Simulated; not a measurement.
# AlTl: further runs on a relaxed guess

This session takes a relaxed cell of AlTl and sets out to compute bands, density of states and charges.

Method: DFT PBE, scalar-relativistic, plane waves, PAW.

## Step 1: Starting point

The structure is cubic, space group F-43m (No. 216). Conventional cell: a = 6.405 Å, b = 6.405 Å, c = 6.405 Å, α = 90.00°, β = 90.00°, γ = 90.00°. Al (site symmetry -43m) has 4 Tl at 2.77 Å as nearest neighbours. Around Tl (site symmetry -43m) lie 4 Al at 2.77 Å.

As a file:

```xyz
2
Lattice="0.0000 3.2023 3.2023 3.2023 0.0000 3.2023 3.2023 3.2023 0.0000" Properties=species:S:1:pos:R:3 pbc="T T T"
Al    0.0000    0.0000    0.0000
Tl    4.8035    4.8035    4.8035
```

The cell was relaxed beforehand at this level, from a database cell with other species swapped in; it is a trial structure. At a tolerance of 0.05 Å it has space group F-43m (No. 216); it has 32.84 Å³/atom, an uncorrected energy of +0.62 eV/atom over the elements.

## Step 2: Electronic structure at the relaxed geometry

input.yaml reads:

```yaml
crystal:
  lattice:
    - [0.0, 3.2023160252, 3.2023160252]
    - [3.2023160252, 0.0, 3.2023160252]
    - [3.2023160252, 3.2023160252, 0.0]
  atoms:
    - { symbol: Al, position: [0.0, 0.0, 0.0] }
    - { symbol: Tl, position: [0.75, 0.75, 0.75] }
basis:
  ecutwfc: 420
kpoints:
  mp_grid: { grid: [16, 16, 16] }
  band_path:
    path:
      - [[0.0, 0.0, 0.0], [-0.5, -0.5, 0.0], [-0.375, -0.375, 0.25]]
      - [[-0.375, 0.0, 0.375], [0.0, 0.0, 0.0], [0.0, 0.0, 0.5], [-0.5, -0.25, 0.25], [-0.5, -0.5, 0.0]]
    npoints: 14
hamiltonian:
  xc: pbe
scf:
  occupations: { method: gaussian, width: 0.1 }
  n_extra_bands: 6
output:
  forces: true
  stress: true
  eigenvalues: true
  populations: true
  dos: { projected: true, de: 0.02, nscf_kmesh: { grid: [20, 20, 20] } }
  bader: true
  write_density: true
  write_potential: true
  elf: true
  volumetric_format: npy
```

Run with:

```console
$ dft run input.yaml --threads 1 --pin off --max-ram 2048MiB --backend cpu --events-out ev --progress --plain --runs-dir out
```

Output:

```text
Warning: RAYON_NUM_THREADS=1 ignored (pool sized by the plan → 1); use --threads N
scf.n_extra_bands = 6 over 8 filled bands (N_el = 16.0): the run solves 14 bands
Engine: dft, aarch64-unknown-linux-gnu
Pseudopotentials: kind: paw
Pseudopotential: Al, paw, valence charge 3, recommended cutoff 420 eV (normal), Al.paw
Pseudopotential: Tl, paw, valence charge 13, recommended cutoff 420 eV (normal), Tl.paw
Functional definition: PBE
  parameter kappa = 0.804
  parameter beta = 0.06672455060314922
  exchange = pbe_x(kappa = kappa, mu = beta*pi^2/3)
  correlation = pbe_c(beta = beta)
Crystal: 2 atoms, lattice volume = 65.678 Å³
Basis set: ecut = 420 eV, 1243 PW (Γ), exchange–correlation on 64×64×64 points (8 copies of the dense FFT grid, shifted against one another)
Bands: 14, of which v1, the nominal top of the filled ones, is band 8 counted from 1 (7 counted from 0)
Symmetry: 24 space group operations
Space group: F-43m (ITA 216), of the structure as read, at distance tolerance 4.0e-5 Å
k-points: 145 of 4096 (time reversal used)
Non-local potential: Al, projectors of the file, l = 0: 2, l = 1: 2, l = 2: 1
Non-local potential: Tl, projectors of the file, l = 0: 2, l = 1: 2, l = 2: 2, l = 3: 1
PAW form: soft (Blöchl's): semilocal exchange-correlation on the pseudo side does not see the compensation charge
PAW one-centre angular grid: Al, 110 points (default); XC on 64 Gauss nodes
PAW one-centre angular grid: Tl, 590 points (default); XC on 64 Gauss nodes
Initial density: superposition of atomic densities (neutral atoms: chi_scale 0, normalization atom), corrected by the library's trained network
Initial wavefunctions: pseudopotential atomic-orbital guess
Functional: x = pbe(κ = 0.804, μ = 0.2195149727645171), c = pbe(β = 0.06672455060314922)
SCF iter   1: F=—  HF=-11980.412120 eV  |F-HF|=—  |Δ(HF+E_count)|=         —  Δρ=1.19e-3  dr2=1.52e-3  ethr=1.77e-3  ⟨swp⟩=5.5  Hψ=12593  notcnv=0  defer=21
preconditioner: auto → Kerker (q_TF=auto, 2.156 Å⁻¹)  [metal: Δε(μ)=0.002 eV  Ē_g=13.617 eV  σ=0.100 eV  W_gap=0.01  n_scr=14 (ndim 8)  ℏωp=18.3 eV  f_vac=0.002  D(μ)=1.66/eV (n_scr^D=14)]
SCF iter   2: F=—  HF=-11980.411241 eV  |F-HF|=—  |Δ(HF+E_count)|=   8.79e-4  Δρ=6.64e-4  dr2=5.41e-4  ethr=9.49e-6  ⟨swp⟩=2.4  Hψ=4119  notcnv=0  defer=39
SCF iter   3: F=—  HF=-11980.411645 eV  |F-HF|=—  |Δ(HF+E_count)|=   4.04e-4  Δρ=3.30e-4  dr2=1.77e-4  ethr=3.38e-6  ⟨swp⟩=2.0  Hψ=2092  notcnv=0  defer=39
SCF iter   4: F=—  HF=-11980.411771 eV  |F-HF|=—  |Δ(HF+E_count)|=   1.27e-4  Δρ=1.32e-4  dr2=1.56e-5  ethr=1.11e-6  ⟨swp⟩=2.0  Hψ=2276  notcnv=0  defer=39
SCF iter   5: F=—  HF=-11980.411793 eV  |F-HF|=—  |Δ(HF+E_count)|=   2.14e-5  Δρ=1.15e-5  dr2=1.40e-7  ethr=9.74e-8  ⟨swp⟩=2.0  Hψ=2286  notcnv=0  defer=39
SCF iter   6: F=-11980.411793 eV  HF=-11980.411793 eV  |F-HF|=1.52e-8  |Δ(HF+E_count)|=   1.47e-7  Δρ=5.72e-6  dr2=3.19e-8  ethr=6.25e-10  ⟨swp⟩=12.1  Hψ=14189  notcnv=0
SCF 1 converged in 6 iterations: F = -11980.411793 eV  dr2 = 3.19e-8
NSCF: frozen V_eff on 86 k-points
NSCF: frozen V_eff on 256 k-points
SCF converged after 6 iterations
Free energy (F): -11980.411793 eV
Harris-Foulkes:  -11980.411793 eV  (|F-HF|=1.52e-8)
Internal energy: -11980.403517 eV  (E = F + TS)
E sigma→0 (E₀):  -11980.407655 eV
Entropy (-TS):   -0.008276 eV (-4.138 meV/atom)
Fermi energy:    5.024948 eV
--- Per-component energies (eV) ---
  E_band       = -55.298752
  E_kinetic    = 353.389971
  E_local      = -1256.292105  (includes V_loc(G=0)·N_el)
  E_nonlocal   = 327.493880
  E_hartree    = 482.903333
  E_xc         = -267.703564
  E_vxc        = -167.630326  (∫ρ·V_xc dr)
  E_paw        = -10632.445780  (= ΣΔE_a)
  E_vpaw       = -278.073210  (= ΣTr[D̂ρ^β])
  E_aug_tail   = 0.000032  (compensation charges beyond the density's cutoff)
  E_ewald      = -987.749284
  E_smearing   = -0.008276  (= −TS)
  E_closure    = 0.000000  (closes the sum)
  Σ components = -11980.411793   (vs F -11980.411793, Δ=0.00e0)
--- Forces (eV/Å), atoms counted from 1 ---
  atom   1  Al    -0.00000000     0.00000000     0.00000000
  atom   2  Tl     0.00000000    -0.00000000     0.00000000
  max |Σ_I F_I| component: 1.02e-16 eV/Å
--- Stress (GPa, compression-positive) ---
       -0.046257      -0.000000       0.000000
        0.000000      -0.046257      -0.000000
        0.000000      -0.000000      -0.046257
  P = ⅓ Tr σ = -0.0463 GPa (-0.463 kbar)
--- Band table (eV; the first three rows and the last of 145) ---
  k-point 0: bands = ["-6.4339", "-6.4339", "-6.4339", "-6.2933", "-6.2933", "-3.6449", "7.3211", "7.4671", "7.4671", "7.4671", "9.0660", "9.0660", "9.0660", "11.3920"]
  k-point 1: bands = ["-6.4350", "-6.4322", "-6.4322", "-6.2933", "-6.2933", "-3.6053", "6.4345", "7.3643", "7.3643", "7.9799", "9.1886", "9.1886", "9.2940", "11.6437"]
  k-point 2: bands = ["-6.4380", "-6.4274", "-6.4274", "-6.2932", "-6.2932", "-3.4870", "5.3916", "7.1305", "7.1305", "8.0048", "9.4679", "9.4679", "9.9613", "12.2424"]
  k-point 144: bands = ["-6.4722", "-6.3882", "-6.3459", "-6.3169", "-6.2773", "-1.1030", "0.9367", "3.7340", "3.9497", "10.0251", "10.5810", "10.6007", "10.9698", "15.3918"]
--- Löwdin populations: 2 sites ---
  site symbol       q [e]
     0     Al      2.7797
     1     Tl     13.1715
  spilling = 0.003049 (of n_electrons = 16.000000)
--- Bader charges: 2 sites ---
  site symbol  charge [e]  shift [e]
     0     Al      0.7383     0.0093
     1     Tl     -0.7383     0.0093
  estimated error of the sums over rays = 2.3e-4 e
```

It took 38 s on 1 thread of Arm Neoverse V2, shared host; peak memory 0.42 GiB.

Per atom:

| atom | Löwdin electrons | Bader charge (e) | Bader volume (Å³) |
| --- | --- | --- | --- |
| Al1 | 2.78 | +0.74 | 23.1 |
| Tl2 | 13.17 | -0.74 | 42.6 |

From bands.tsv, the levels nearest the Fermi level at the path's corners, in eV from the Fermi level:

```
point  band 6  band 7  band 8  band 9  band 10  band 11  band 12
    Γ   -8.67    2.30    2.44    2.44     2.44     4.04     4.04
    X   -6.16   -4.31   -0.42   -0.42     2.25     2.74     9.66
    U   -6.24   -4.07   -1.57   -0.01     2.79     5.14     7.53
    K   -6.24   -4.07   -1.57   -0.01     2.79     5.14     7.53
    Γ   -8.67    2.30    2.44    2.44     2.44     4.04     4.04
    L   -6.99   -4.02    1.11    1.11     2.24     4.94     4.94
    W   -6.13   -4.09   -1.29   -1.07     5.00     5.56     5.58
    X   -6.16   -4.31   -0.42   -0.42     2.25     2.74     9.66
```

States per cell in windows of 1 eV, from dos.tsv and pdos.tsv (zero at the Fermi level):

```
from  to  total  Al 3s  Al 3p  Tl 6s  Tl 6p
  -8  -7   0.72   0.15   0.13   0.36   0.08
  -7  -6   1.09   0.10   0.27   0.64   0.06
  -6  -5   0.00   0.00   0.00   0.00   0.00
  -5  -4   0.21   0.10   0.01   0.01   0.09
  -4  -3   1.14   0.39   0.14   0.11   0.47
  -3  -2   0.35   0.09   0.06   0.06   0.13
  -2  -1   0.84   0.06   0.34   0.05   0.38
  -1   0   1.45   0.07   0.67   0.04   0.64
   0   1   1.38   0.04   0.66   0.03   0.62
   1   2   0.58   0.01   0.28   0.01   0.28
   2   3   0.46   0.07   0.19   0.07   0.10
   3   4   1.60   0.25   0.60   0.22   0.36
   4   5   1.61   0.16   0.57   0.10   0.52
   5   6   1.66   0.06   0.60   0.07   0.52
```

A further 10 or so states lie below the table's range.

Axes a, b and c in the maps are those of this run's conventional cell (a, b, c = 6.405, 6.405, 6.405 Å).

Density in a lattice plane of the grid's cell (edges 6.40 and 6.40 Å, at 0.000 of the third edge), which holds Al.

Ten even steps from '0' (0.01 e/Å³) to '9' (0.19 e/Å³):
```
447985321000000012358974
789985321100000112358998
999865432110001123456899
666555443222122234455566
333444444433333444444433
122234455566666555443222
001123456899999865432110
000112358998789985321100
000012358974447985321000
000012368963336986321000
000012358974447985321000
000112358998789985321100
001123456899999865432110
122234455566666555443222
333444444433333444444433
666555443222122234455566
999865432110001123456899
789985321100000112358998
447985321000000012358974
336986321000000012368963
```
Columns run along the first of these edges and rows up along the second, over one cell in 24 and 20 even steps from the bottom left corner. Atoms in the plane (fractional): Al at (0.00, 0.00), Al at (0.50, 0.50).

ELF in the same plane.

Values, 12 rows by 12 columns:
```
0.16 0.53 0.66 0.35 0.15 0.06 0.04 0.06 0.15 0.35 0.66 0.53
0.66 0.66 0.47 0.29 0.21 0.15 0.12 0.15 0.21 0.29 0.47 0.66
0.38 0.35 0.29 0.28 0.29 0.35 0.38 0.35 0.29 0.28 0.29 0.35
0.12 0.15 0.21 0.29 0.47 0.66 0.66 0.66 0.48 0.29 0.21 0.15
0.04 0.06 0.15 0.35 0.66 0.53 0.17 0.52 0.66 0.35 0.15 0.06
0.03 0.04 0.12 0.38 0.66 0.16 0.64 0.17 0.66 0.38 0.12 0.04
0.04 0.06 0.15 0.35 0.66 0.53 0.16 0.53 0.66 0.35 0.15 0.06
0.12 0.15 0.21 0.29 0.47 0.66 0.66 0.66 0.47 0.29 0.21 0.15
0.38 0.35 0.29 0.28 0.29 0.35 0.38 0.35 0.29 0.28 0.29 0.35
0.66 0.66 0.48 0.29 0.21 0.15 0.12 0.15 0.21 0.29 0.47 0.66
0.17 0.52 0.66 0.35 0.15 0.06 0.04 0.06 0.15 0.35 0.66 0.53
0.64 0.17 0.66 0.38 0.12 0.04 0.03 0.04 0.12 0.38 0.66 0.16
```
Columns run along the first of these edges and rows up along the second, over one cell in 12 and 12 even steps from the bottom left corner. Atoms in the plane (fractional): Al at (0.00, 0.00), Al at (0.50, 0.50).

Both are smooth fields of the valence electrons: close to the nuclei they are not physical.

The highest ELF values outside the cores: 0.82 on the Al–Tl line, 0.9 Å from Al.

## Step 3: Changed: xc r2scan, pseudopotentials.kind nc, pseudopotentials.accuracy standard, ecutwfc left out

input.yaml reads:

```yaml
crystal:
  lattice:
    - [0.0, 3.2023160252, 3.2023160252]
    - [3.2023160252, 0.0, 3.2023160252]
    - [3.2023160252, 3.2023160252, 0.0]
  atoms:
    - { symbol: Al, position: [0.0, 0.0, 0.0] }
    - { symbol: Tl, position: [0.75, 0.75, 0.75] }
kpoints:
  mp_grid: { grid: [16, 16, 16] }
hamiltonian:
  xc: r2scan
  pseudopotentials: { kind: nc, accuracy: standard }
scf:
  occupations: { method: gaussian, width: 0.1 }
output:
  forces: true
  eigenvalues: true
  stress: true
```

Run with:

```console
$ dft run input.yaml --threads 1 --pin off --max-ram 2048MiB --backend cpu --events-out ev --progress --plain --runs-dir out
```

Output:

```text
Warning: hamiltonian.xc reads the kinetic-energy density τ on the library's norm-conserving files, and those of Al, Tl were made for PBE. This build holds files of Al, Tl that were made for r²SCAN, which a deck under this functional can read where it names no table (hamiltonian.pseudopotentials.accuracy or source), types no xc_functional and has no exact exchange, max_exx_coeff or level of output.embedding that keeps them out. To compare such runs, type hamiltonian.pseudopotentials: {kind: paw, frozen_core: stored} on both or, where PAW refuses one, {kind: nc, accuracy: standard}
Warning: RAYON_NUM_THREADS=1 ignored (pool sized by the plan → 1); use --threads N
Engine: dft, aarch64-unknown-linux-gnu
Pseudopotentials: kind: nc
Pseudopotential: Al, nc, valence charge 3, recommended cutoff 544.227725 eV (normal), Al.nc.paw (PseudoDojo's, or run here from an input of PseudoDojo's; its table is named by hamiltonian.pseudopotentials.accuracy)
Pseudopotential: Tl, nc, valence charge 13, recommended cutoff 820 eV (normal), Tl.nc.paw (PseudoDojo's, or run here from an input of PseudoDojo's; its table is named by hamiltonian.pseudopotentials.accuracy)
Functional definition: r2SCAN
  parameter k0 = 0.174
  parameter k1 = 0.065
  parameter a1 = 4.9479
  exchange = r2scan_x(k0 = k0, k1 = k1, a1 = a1)
  correlation = r2scan_c
Crystal: 2 atoms, lattice volume = 65.678 Å³
Basis set: ecut = 820 eV, 3479 PW (Γ), exchange–correlation on 180×180×180 points (64 copies of the dense FFT grid, shifted against one another)
Bands: 12, of which v1, the nominal top of the filled ones, is band 8 counted from 1 (7 counted from 0)
Symmetry: 24 space group operations
Space group: F-43m (ITA 216), of the structure as read, at distance tolerance 4.0e-5 Å
k-points: 145 of 4096 (time reversal used)
Non-local potential: Al, projectors of the file, l = 0: 2, l = 1: 2, l = 2: 2
Non-local potential: Tl, projectors of the file, l = 0: 3, l = 1: 2, l = 2: 2, l = 3: 1
Initial density: superposition of atomic densities (chi_scale 0.1, normalization cell, long waves kept (reshape's long-wave potential 0.00 eV rms))
Initial wavefunctions: pseudopotential atomic-orbital guess
Functional: x = r2scan, c = r2scan; τ floored in thin density (d = 2e-4 eV/Å³)
iter 1 solved again at ethr=7.37e-4 eV; its pass at ethr=3.10e-3 eV (dr2=1.18e-1 eV) is discarded
SCF iter   1: F=—  HF=-1745.288447 eV  |F-HF|=—  |Δ(HF+E_count)|=         —  Δρ=1.44e-2  dr2=1.19e-1  dr2_τ=1.74e-2  ethr=7.37e-4  ⟨swp⟩=1.0  Hψ=13948  notcnv=0
preconditioner: auto → Kerker (q_TF=auto, 2.156 Å⁻¹)  [metal: Δε(μ)=0.007 eV  Ē_g=12.548 eV  σ=0.100 eV  W_gap=0.04  n_scr=14 (ndim 8)  ℏωp=18.3 eV  f_vac=0.000  D(μ)=1.55/eV (n_scr^D=14)]
SCF iter   2: F=—  HF=-1745.288943 eV  |F-HF|=—  |Δ(HF+E_count)|=   4.97e-4  Δρ=8.63e-3  dr2=4.35e-2  dr2_τ=8.54e-3  ethr=7.37e-4  ⟨swp⟩=2.1  Hψ=2409  notcnv=0
SCF iter   3: F=—  HF=-1745.303254 eV  |F-HF|=—  |Δ(HF+E_count)|=   1.43e-2  Δρ=1.75e-3  dr2=3.15e-3  dr2_τ=7.08e-4  ethr=2.72e-4  ⟨swp⟩=3.0  Hψ=3498  notcnv=0  defer=11
SCF iter   4: F=—  HF=-1745.303762 eV  |F-HF|=—  |Δ(HF+E_count)|=   5.08e-4  Δρ=4.94e-4  dr2=2.20e-4  dr2_τ=2.28e-4  ethr=1.97e-5  ⟨swp⟩=2.7  Hψ=2818  notcnv=0  defer=11
SCF iter   5: F=—  HF=-1745.303859 eV  |F-HF|=—  |Δ(HF+E_count)|=   9.75e-5  Δρ=2.18e-4  dr2=3.09e-5  dr2_τ=8.15e-5  ethr=1.38e-6  ⟨swp⟩=2.9  Hψ=2878  notcnv=0  defer=11
SCF iter   6: F=—  HF=-1745.303910 eV  |F-HF|=—  |Δ(HF+E_count)|=   5.09e-5  Δρ=3.16e-5  dr2=1.04e-6  dr2_τ=5.85e-7  ethr=1.93e-7  ⟨swp⟩=2.0  Hψ=2866  notcnv=0  defer=11
SCF iter   7: F=-1745.303910 eV  HF=-1745.303910 eV  |F-HF|=4.01e-8  |Δ(HF+E_count)|=   1.77e-7  Δρ=7.37e-6  dr2=7.89e-8  dr2_τ=2.65e-9  ethr=6.25e-10  ⟨swp⟩=4.9  Hψ=9608  notcnv=0
SCF 1 converged in 7 iterations: F = -1745.303910 eV  dr2 = 7.89e-8
SCF converged after 7 iterations
Free energy (F): -1745.303910 eV
Harris-Foulkes:  -1745.303910 eV  (|F-HF|=4.01e-8)
Internal energy: -1745.296125 eV  (E = F + TS)
E sigma→0 (E₀):  -1745.300017 eV
Entropy (-TS):   -0.007785 eV (-3.893 meV/atom)
Fermi energy:    4.981536 eV
--- Per-component energies (eV) ---
  E_band       = -59.293577
  E_kinetic    = 870.627527
  E_local      = -1326.939580  (includes V_loc(G=0)·N_el)
  E_nonlocal   = -162.600095
  E_hartree    = 440.008119
  E_xc         = -578.642812
  E_vxc        = -346.844054  (∫ρ·V_xc dr)
  E_vtau       = 26.446051  (kinetic-family band-sum trace: ∫τ·v_τ [+ j·A + Jᵃ·Aᵃ] dr)
  E_ewald      = -987.749284
  E_smearing   = -0.007785  (= −TS)
  E_closure    = 0.000000  (closes the sum)
  Σ components = -1745.303910   (vs F -1745.303910, Δ=0.00e0)
--- Forces (eV/Å), atoms counted from 1 ---
  atom   1  Al    -0.00000000     0.00000000     0.00000000
  atom   2  Tl    -0.00000000    -0.00000000     0.00000000
  max |Σ_I F_I| component: 3.98e-16 eV/Å
--- Stress (GPa, compression-positive) ---
       -1.836540      -0.000000       0.000000
        0.000000      -1.836540      -0.000000
        0.000000      -0.000000      -1.836540
  P = ⅓ Tr σ = -1.8365 GPa (-18.365 kbar)
--- Band table (eV; the first three rows and the last of 145) ---
  k-point 0: bands = ["-6.6690", "-6.6690", "-6.6690", "-6.5084", "-6.5084", "-4.2551", "7.2681", "7.5271", "7.5271", "7.5271", "9.3193", "9.3193"]
  k-point 1: bands = ["-6.6705", "-6.6671", "-6.6671", "-6.5084", "-6.5084", "-4.2136", "6.3894", "7.4225", "7.4225", "8.0393", "9.4443", "9.4443"]
  k-point 2: bands = ["-6.6746", "-6.6616", "-6.6616", "-6.5083", "-6.5083", "-4.0904", "5.3043", "7.1808", "7.1808", "8.1104", "9.7333", "9.7333"]
  k-point 144: bands = ["-6.7184", "-6.6148", "-6.5700", "-6.5344", "-6.4907", "-1.6900", "0.6871", "3.6564", "3.8955", "10.3088", "10.9478", "11.0615"]
```

It took 35 s on 1 thread of Arm Neoverse V2, shared host; peak memory 0.65 GiB.

| run | ending | energy change | pressure (GPa) | gap (eV) | force (eV/Å) | cycles | time |
| --- | --- | --- | --- | --- | --- | --- | --- |
| step 2 | converged | - | 0.0 | 0.00 | 0.00 | 6 | 38 s |
| variant | converged | not comparable | -1.8 | 0.00 | 0.00 | 7 | 35 s |

Total energies don't compare across a change of functional and potentials; the pressure goes from 0.0 to -1.8 GPa. The cutoff changed too.

## Step 4: Results

| quantity | value |
| --- | --- |
| gap | none (metal) |
| states at the Fermi level | 1.55 per eV per cell |
| Bader charges | Al +0.74, Tl -0.74 e |

What this shows: Bands cross the Fermi level: a metal at this level of theory. Of the projected weight within 0.25 eV of the Fermi level, the largest part is Al 3p (48 %) and Tl 6p (45 %). Charge transfer between the atoms is moderate (Bader charges up to 0.7 e). Spin-orbit coupling is left out, which matters for the bands of Tl.
